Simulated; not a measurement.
# Ag2CO3: one candidate structure

Where does Ag2CO3 go from the start given, structure reported for this formula (P2_1/m, No. 11)?

Program: an electronic-structure code. Level of theory: DFT PBE, scalar-relativistic, plane waves, PAW. These are calculated values, not measurements.

**1. The structure to begin with**

Symmetry: P2_1/m, No. 11, monoclinic system. Conventional cell: a = 3.255 Å, b = 9.553 Å, c = 4.852 Å, α = 90.00°, β = 91.96°, γ = 90.00°. Ag (site symmetry 1) is surrounded by 3 O at 2.23 to 2.44 Å. C (site symmetry m) has 3 O at 1.27 to 1.30 Å as nearest neighbours. Around O (site symmetry m) lie 1 C at 1.30 Å. O (site symmetry 1) is surrounded by 1 C at 1.27 Å.

Structure file:

```
CELL_PARAMETERS angstrom
3.25500 0.00000 0.00000
0.00000 9.55300 0.00000
-0.16595 0.00000 4.84916
ATOMIC_POSITIONS crystal
Ag 0.21910 0.92190 0.21090
Ag 0.78090 0.42190 0.78910
Ag 0.78090 0.07810 0.78910
Ag 0.21910 0.57810 0.21090
C 0.26100 0.25000 0.27000
C 0.73900 0.75000 0.73000
O 0.88900 0.75000 0.98200
O 0.11100 0.25000 0.01800
O 0.33400 0.36580 0.39000
O 0.66600 0.86580 0.61000
O 0.66600 0.63420 0.61000
O 0.33400 0.13420 0.39000
```

**2. A first look at the start**

The input, input.yaml:

```yaml
crystal:
  lattice:
    - [3.2550044514, 0.0, 0.0]
    - [0.0, 9.553, 0.0]
    - [-0.1659515887, 0.0, 4.8491611718]
  atoms:
    - { symbol: Ag, position: [0.2191, 0.9219, 0.2109] }
    - { symbol: Ag, position: [0.7809, 0.4219, 0.7891] }
    - { symbol: Ag, position: [0.7809, 0.0781, 0.7891] }
    - { symbol: Ag, position: [0.2191, 0.5781, 0.2109] }
    - { symbol: C, position: [0.261, 0.25, 0.27] }
    - { symbol: C, position: [0.739, 0.75, 0.73] }
    - { symbol: O, position: [0.889, 0.75, 0.982] }
    - { symbol: O, position: [0.111, 0.25, 0.018] }
    - { symbol: O, position: [0.334, 0.3658, 0.39] }
    - { symbol: O, position: [0.666, 0.8658, 0.61] }
    - { symbol: O, position: [0.666, 0.6342, 0.61] }
    - { symbol: O, position: [0.334, 0.1342, 0.39] }
basis:
  ecutwfc: 420
kpoints:
  mp_grid: { grid: [6, 2, 4] }
hamiltonian:
  xc: pbe
scf:
  occupations: { method: gaussian, width: 0.1 }
  lower_state_search: "off"
output:
  forces: true
  stress: true
  eigenvalues: true
```

Launch:

```
$ dft run input.yaml --threads 1 --pin off --max-ram 2560MiB --backend cpu --events-out ev --progress --plain --runs-dir out
```

What it wrote (excerpt; [...] marks lines left out):

```text
[...]
SCF converged after 8 iterations
Free energy (F): -34262.522161 eV
[...]
E sigma→0 (E₀):  -34262.522161 eV
Entropy (-TS):   -0.000000 eV (-0.000 meV/atom)
Fermi energy:    9.920598 eV
[...]
--- Forces (eV/Å), atoms counted from 1 ---
  atom   1  Ag    -0.05380185     0.13479096    -0.25520179
  atom   2  Ag     0.05380185     0.13479096     0.25520179
  atom   3  Ag     0.05380185    -0.13479096     0.25520179
  atom   4  Ag    -0.05380185    -0.13479096    -0.25520179
  atom   5  C     -0.36269714     0.00000000    -0.69390903
  atom   6  C      0.36269714    -0.00000000     0.69390903
  atom   7  O      0.31456565    -0.00000000     0.66992800
  atom   8  O     -0.31456565     0.00000000    -0.66992800
[...]
--- Stress (GPa, compression-positive) ---
        2.440043      -0.000000       0.785124
       -0.000000       7.613475      -0.000000
        0.785124      -0.000000       6.505581
  P = ⅓ Tr σ = 5.5197 GPa (55.197 kbar)
--- Band table (eV; the first three rows and the last of 28) ---
[...]
```

Run time: 15 s. Hardware: 1 thread of Arm Neoverse V2, shared host; peak memory 0.51 GiB.

Read-out: pressure 5.5 GPa, largest force 1.16 eV/Å, gap on this mesh 0.65 eV. With stress or forces this large, a rough relaxation on a coarse mesh goes ahead of the careful one.

(Continued in part 2 of 3.)
